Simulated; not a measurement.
# Ge on Ta (100), part 3 of 3

This session takes Ta and sets out to compare the adsorption sites of Ge.

DFT PBEsol, scalar-relativistic, plane waves, PAW. The steps go on from the part before.

**4. Start: Ge, hollow over Ta**

input.yaml

```yaml
crystal:
  lattice:
    - [3.2805195243, 0.0, 0.0]
    - [0.0, 3.2805195243, 0.0]
    - [0.0, 0.0, 25.5610390486]
  atoms:
    - { symbol: Ta, position: [0.5, 0.5, 0.3325373427] }
    - { symbol: Ta, position: [0.0, 0.0, 0.3967076512] }
    - { symbol: Ta, position: [0.5, 0.5, 0.4611411134] }
    - { symbol: Ta, position: [0.0, 0.0, 0.5263369571] }
    - { symbol: Ta, position: [0.5, 0.5, 0.5815099125] }
    - { symbol: Ge, position: [0.0, 0.0, 0.6503647035] }
basis:
  ecutwfc: 420
kpoints:
  mp_grid: { grid: [9, 9, 1] }
hamiltonian:
  xc: pbesol
scf:
  occupations: { method: gaussian, width: 0.1 }
output:
  forces: true
  eigenvalues: true
relax:
  adjacent_minimum: "off"
  f_tol: 0.03
  max_steps: 70
  constraints: [{ sites: [0, 1] }]
efield:
  axis: 3
  dipole_correction: true
  ramp_width: 0.04
```

The run is started by

```bash
$ dft run input.yaml --threads 1 --pin off --max-ram 2560MiB --backend cpu --events-out ev --progress --plain --runs-dir out
```

The program printed:

```text
Warning: RAYON_NUM_THREADS=1 ignored (pool sized by the plan → 1); use --threads N
Engine: dft, x86_64-unknown-linux-gnu
Pseudopotentials: kind: paw
Pseudopotential: Ta, paw, valence charge 13, recommended cutoff 420 eV (normal), Ta.paw
Pseudopotential: Ge, paw, valence charge 14, recommended cutoff 420 eV (normal), Ge.paw
Functional definition: PBEsol
  exchange = pbesol_x
  correlation = pbesol_c
Crystal: 6 atoms, lattice volume = 275.083 Å³
Basis set: ecut = 420 eV, 5421 PW (Γ), exchange–correlation on 48×48×360 points (8 copies of the dense FFT grid, shifted against one another)
Bands: 48, of which v1, the nominal top of the filled ones, is band 40 counted from 1 (39 counted from 0)
Symmetry: 8 space group operations
Space group: P4mm (ITA 99), of the structure as read, at distance tolerance 6.5e-5 Å
k-points: 15 of 81
Non-local potential: Ta, projectors of the file, l = 0: 3, l = 1: 2, l = 2: 2, l = 3: 1
Non-local potential: Ge, projectors of the file, l = 0: 2, l = 1: 2, l = 2: 3, l = 3: 1
PAW form: soft (Blöchl's): semilocal exchange-correlation on the pseudo side does not see the compensation charge
PAW frozen core: Ta, regenerated for the run's functional, and the local potential with it (the file was generated under x = pbe(κ = 0.804, μ = 0.2195149727645171), c = pbe(β = 0.06672455060314922))
PAW frozen core: Ge, regenerated for the run's functional, and the local potential with it (the file was generated under x = pbe(κ = 0.804, μ = 0.2195149727645171), c = pbe(β = 0.06672455060314922))
PAW one-centre angular grid: Ta, 590 points (default); XC on 64 Gauss nodes
PAW one-centre angular grid: Ge, 590 points (default); XC on 64 Gauss nodes
Initial density: superposition of atomic densities (neutral atoms: chi_scale 0, normalization atom), corrected by the library's trained network
Initial wavefunctions: pseudopotential atomic-orbital guess
Functional: x = pbesol(κ = 0.804, μ = 0.12345679012345678), c = pbesol(β = 0.046)
SCF iter   1: F=—  HF=-53283.340215 eV  |F-HF|=—  |Δ(HF+E_count)|=         —  Δρ=7.51e-3  dr2=2.76e0  ethr=1.77e-3  p=-0.090 e·Å  D=-5.90e-2 V/Å  ΔV_dip=1.51 eV  dr2_dipole=4.16e-2  V_vac-E_F(+/−)=5.73/4.22 eV  ⟨swp⟩=8.3  Hψ=3418  notcnv=0
efield: sawtooth ramp at fractional position 0.9715 (placed from the atoms, in the widest stretch of the axis that holds none; the zero of the levels goes with the place), width 0.0400; the density the first Hamiltonian is built on has a dipole p = -0.090 e·Å; the dipole correction subtracts the counter field D = -5.90e-2 V/Å, which shifts the + side's vacuum level by +1.51 eV against the − side's; the planar-averaged density in the ramp window peaks in size at 3.8e-5 e/Å³
preconditioner: auto → LDOS  [metal: Δε(μ)=0.052 eV  Ē_g=4.363 eV  σ=0.100 eV  W_gap=0.28  n_scr=54 (ndim 8)  ℏωp=12.1 eV  f_vac=0.539  D(μ)=4.98/eV (n_scr^D=14)  β→1.0]
SCF iter   2: F=—  HF=-53283.255775 eV  |F-HF|=—  |Δ(HF+E_count)|=   8.44e-2  Δρ=5.21e-3  dr2=1.03e0  ethr=1.77e-3  p=-0.024 e·Å  D=-1.57e-2 V/Å  ΔV_dip=0.40 eV  dr2_dipole=1.10e-1  V_vac-E_F(+/−)=4.44/4.03 eV  ⟨swp⟩=3.1  Hψ=1028  notcnv=0  defer=35
SCF iter   3: F=—  HF=-53283.216214 eV  |F-HF|=—  |Δ(HF+E_count)|=   3.96e-2  Δρ=7.07e-4  dr2=7.27e-3  ethr=1.30e-3  p=-0.044 e·Å  D=-2.91e-2 V/Å  ΔV_dip=0.74 eV  dr2_dipole=4.65e-3  V_vac-E_F(+/−)=4.78/4.04 eV  ⟨swp⟩=2.1  Hψ=756  notcnv=0  defer=35
SCF iter   4: F=—  HF=-53283.218045 eV  |F-HF|=—  |Δ(HF+E_count)|=   1.83e-3  Δρ=3.85e-4  dr2=3.71e-3  ethr=9.21e-6  p=-0.036 e·Å  D=-2.40e-2 V/Å  ΔV_dip=0.61 eV  dr2_dipole=1.03e-5  V_vac-E_F(+/−)=4.69/4.08 eV  ⟨swp⟩=2.3  Hψ=994  notcnv=0  defer=33
SCF iter   5: F=—  HF=-53283.217939 eV  |F-HF|=—  |Δ(HF+E_count)|=   1.06e-4  Δρ=7.61e-5  dr2=1.03e-4  ethr=4.70e-6  p=-0.035 e·Å  D=-2.29e-2 V/Å  ΔV_dip=0.58 eV  dr2_dipole=3.86e-6  V_vac-E_F(+/−)=4.66/4.08 eV  ⟨swp⟩=1.9  Hψ=779  notcnv=0  defer=33
SCF iter   6: F=—  HF=-53283.217949 eV  |F-HF|=—  |Δ(HF+E_count)|=   1.03e-5  Δρ=3.93e-5  dr2=3.01e-5  ethr=1.31e-7  p=-0.034 e·Å  D=-2.24e-2 V/Å  ΔV_dip=0.57 eV  dr2_dipole=5.20e-6  V_vac-E_F(+/−)=4.66/4.08 eV  ⟨swp⟩=2.1  Hψ=909  notcnv=0  defer=33
SCF iter   7: F=-53283.217948 eV  HF=-53283.217949 eV  |F-HF|=8.65e-7  |Δ(HF+E_count)|=   7.70e-7  Δρ=7.61e-6  dr2=1.06e-6  ethr=2.85e-8  p=-0.034 e·Å  D=-2.25e-2 V/Å  ΔV_dip=0.57 eV  dr2_dipole=1.01e-7  V_vac-E_F(+/−)=4.66/4.08 eV  ⟨swp⟩=16.2  Hψ=3515  notcnv=0
SCF 1 converged in 7 iterations: F = -53283.217948 eV  dr2 = 1.06e-6
relax step   1: F+E_penalty+E_count = -53283.21794768 eV  Δ(F+E_penalty+E_count) = +0.000e0 eV  max|allowed force component| = 2.170e0 eV/Å  Δτ_max = 0.0000 Å  (7 SCF iters, dr2 threshold 2.25e-5 eV, accepted)
[... 12 lines left out ...]
relax step   2: F+E_penalty+E_count = -53283.61788231 eV  Δ(F+E_penalty+E_count) = -3.999e-1 eV  max|allowed force component| = 9.267e-1 eV/Å  Δτ_max = 0.1949 Å  (6 SCF iters, dr2 threshold 1.00e-4 eV, accepted)
[... 10 lines left out ...]
relax step   3: F+E_penalty+E_count = -53283.69892071 eV  Δ(F+E_penalty+E_count) = -8.104e-2 eV  max|allowed force component| = 4.815e-1 eV/Å  Δτ_max = 0.1949 Å  (6 SCF iters, dr2 threshold 5.37e-5 eV, accepted)
[... 10 lines left out ...]
relax step   4: F+E_penalty+E_count = -53283.71087327 eV  Δ(F+E_penalty+E_count) = -1.195e-2 eV  max|allowed force component| = 2.699e-1 eV/Å  Δτ_max = 0.1028 Å  (6 SCF iters, dr2 threshold 4.23e-5 eV, accepted)
[... 9 lines left out ...]
relax step   5: F+E_penalty+E_count = -53283.71667790 eV  Δ(F+E_penalty+E_count) = -5.805e-3 eV  max|allowed force component| = 1.015e-2 eV/Å  Δτ_max = 0.0442 Å  (5 SCF iters, dr2 threshold 1.97e-5 eV, accepted)
[... 8 lines left out ...]
relax step   6: F+E_penalty+E_count = -53283.71668164 eV  Δ(F+E_penalty+E_count) = -3.736e-6 eV  max|allowed force component| = 1.072e-2 eV/Å  Δτ_max = 0.0000 Å  (4 SCF iters, accepted)
SCF converged after 4 iterations
Free energy (F): -53283.716682 eV
Harris-Foulkes:  -53283.716682 eV  (|F-HF|=1.41e-9)
Internal energy: -53283.690076 eV  (E = F + TS)
E sigma→0 (E₀):  -53283.703379 eV
Entropy (-TS):   -0.026606 eV (-4.434 meV/atom)
Fermi energy:    4.254871 eV
Dipole field:    D = -0.021199 V/Å  (p = -0.032227 e·Å, saw-weighted, corrected)
Work function:   Φ+ = 4.6435 eV   Φ− = 4.1016 eV
Levels:          The Fermi level and band energies are counted from a zero that moves with the ramp; work functions are not
--- Per-component energies (eV) ---
  E_band       = -1667.186909
  E_kinetic    = 1939.965809
  E_local      = -92778.987637  (includes V_loc(G=0)·N_el)
  E_nonlocal   = 506.764336
  E_hartree    = 45316.142364
  E_xc         = -1157.701451
  E_vxc        = -1080.797711  (∫ρ·V_xc dr)
  E_paw        = -43340.334932  (= ΣΔE_a)
  E_vpaw       = -886.437771  (= ΣTr[D̂ρ^β])
  E_aug_tail   = 0.001013  (compensation charges beyond the density's cutoff)
  E_efield     = 0.000342  (sawtooth field / dipole correction)
  E_vefield    = 0.029852  (∫n·V_field dr)
  E_ewald      = 36228.473912
  E_core_change = 1.986169  (= ΣΔE_core)
  E_smearing   = -0.026606  (= −TS)
  E_closure    = 0.000000  (closes the sum)
  Σ components = -53283.716682   (vs F -53283.716682, Δ=0.00e0)
--- Forces (eV/Å), atoms counted from 1 ---
  atom   1  Ta     0.00000000     0.00000000     1.31086495
  atom   2  Ta    -0.00000000     0.00000000    -1.33354389
  atom   3  Ta     0.00000000    -0.00000000     0.00201671
  atom   4  Ta     0.00000000    -0.00000000     0.00723779
  atom   5  Ta     0.00000000    -0.00000000     0.00272150
  atom   6  Ge     0.00000000     0.00000000     0.01072302
  max |Σ_I F_I| component: 2.01e-5 eV/Å
--- Band table (eV; the first three rows and the last of 15) ---
  k-point 0: bands = ["-63.9643", "-63.0160", "-62.8717", "-62.7333", "-62.6374", "-30.5281", "-30.3539", "-30.3539", "-29.7539", "-29.6110", "-29.6110", "-29.6082", "-29.4550", "-29.4550", "-29.3442", "-29.1230", "-29.1230", "-28.9544", "-28.8432", "-28.8432", "-19.5813", "-19.5759", "-19.5640", "-19.5603", "-19.5603", "-6.1215", "-3.0788", "-1.2322", "0.3733", "0.4903", "0.6216", "0.9512", "1.3321", "2.8402", "4.1309", "4.5948", "4.5948", "4.7361", "4.7361", "4.9045", "5.0824", "5.1097", "5.1097", "5.8068", "6.2597", "6.2597", "7.0852", "7.0890"]
[... 3 lines left out ...]
--- Relaxed structure (6 steps of the walk, 6 accepted, 0 SCFs on fresh bases) ---
  F+E_penalty+E_count = -53283.71668164 eV   max|allowed force component| = 1.072e-2 eV/Å
  atoms:
    - { symbol: Ta, position: [0.5, 0.5, 0.33253734270000007] }
    - { symbol: Ta, position: [0.0, 0.0, 0.39670765120000007] }
    - { symbol: Ta, position: [0.5, 0.5, 0.4601099933511295] }
    - { symbol: Ta, position: [-1.7399584215099995e-18, 7.33850968619899e-36, 0.5251876007092845] }
    - { symbol: Ta, position: [0.5, 0.5, 0.5891860220755482] }
    - { symbol: Ge, position: [-1.8935854134169255e-17, 0.0, 0.6378563327862461] }
```

Wall time 77 s (1 thread of Intel Xeon Platinum 8375C at 2.90GHz (Ice Lake), shared host); peak memory 0.59 GiB.

Step by step:

| step | energy from step 1 (eV/cell) | largest force component (eV/Å) |
| --- | --- | --- |
| 1 | 0.0000 | 2.1702 |
| 2 | -0.3999 | 0.9267 |
| 3 | -0.4810 | 0.4815 |
| 4 | -0.4929 | 0.2699 |
| 5 | -0.4987 | 0.0102 |
| 6 | -0.4987 | 0.0107 |

Step 1 is the start.

This gives work function 4.64 eV (top face), 4.10 eV (bottom face); dipole along +c -0.032 e·Å per cell.

Plane-averaged electrostatic potential energy of an electron across the slab, counted from the Fermi level:

z (Å), V (eV) and a bar:
```
     2.56       4.10 #############################
     2.84       4.10 #############################
     3.41       4.10 #############################
     3.69       4.10 #############################
     4.26       4.10 #############################
     4.54       4.09 #############################
     4.83       4.08 #############################
     5.40       4.04 #############################
     5.68       3.99 #############################
     6.25       3.73 #############################
     6.53       3.42 ############################
     6.82       2.87 ###########################
     7.38       0.17 #######################
     7.67      -3.04 ##################
     8.24     -12.05 ###
     8.52     -13.95 
     9.09      -8.65 #########
     9.37      -7.47 ###########
     9.66      -9.31 ########
    10.22     -13.37 #
    10.51     -10.91 #####
    11.08      -7.91 ##########
    11.36     -10.40 ######
    11.64     -13.09 ##
    12.21      -9.57 #######
    12.50      -7.15 ###########
    13.06     -10.55 ######
    13.35     -13.02 ##
    13.63     -12.18 ###
    14.20      -7.27 ###########
    14.48      -8.46 #########
    15.05     -14.05 
    15.34     -13.16 #
    15.62     -11.50 ####
    16.19      -9.17 ########
    16.47      -7.47 ###########
    17.04      -0.72 #####################
    17.32       2.25 ##########################
    17.89       4.15 #############################
    18.18       4.43 ##############################
    18.46       4.55 ##############################
    19.03       4.62 ##############################
    19.31       4.64 ##############################
    19.88       4.64 ##############################
    20.16       4.64 ##############################
    20.45       4.64 ##############################
    21.02       4.64 ##############################
    21.30       4.64 ##############################
    21.87       4.64 ##############################
    22.15       4.64 ##############################
```

**5. Adsorption of Ge: the sites compared**

The adsorption energy counts from the clean slab and the free Ge (-4249.336 eV, from a separate run in a box, with its spin free); negative means bound. Places are fractions of a and b; there is one adsorbate per 10.8 Å². Heights count from the highest slab atom, and bonded means within 1.25 times the sum of covalent radii.

```csv
start,ends at,E_ads (eV),height (Å),shortest contact (Å),"Δφ, top (eV)",Δ dipole (e·Å)
"top (Ta) at (0.50, 0.50)","(0.50, 0.50), 1 bonded",-3.63,2.62,Ge–Ta 2.62,+1.17,-0.070
"bridge (Ta-Ta) at (0.00, 0.50)","(0.00, 0.50), 2 bonded",-4.28,2.09,Ge–Ta 2.65,+1.03,-0.061
"hollow over Ta at (0.00, 0.00)","(0.00, 0.00), 5 bonded",-5.79,1.24,Ge–Ta 2.63,+0.81,-0.047
```

**6. Summary of results**

The summary covers parts 1 to 3.

```
      quantity                                                                 value
Ge: lowest end  E_ads -5.79 eV, from the hollow over Ta start, 5 bonded, 1.24 Å high
```

In words: Ge binds with 5.79 eV at best, a strong chemical bond when counted from the free atom, not from the element's molecule or solid; the ends span 2.15 eV. It raises the work function by 0.81 eV, as a dipole layer with its negative end outwards does. The slab runs have no spin polarisation, while the free adsorbate has its spin; a moment that survived on the surface would lower E_ads. A start on a symmetric site keeps its symmetry, so an end may be a saddle point and not a minimum. The runs treat Ta without spin-orbit coupling.
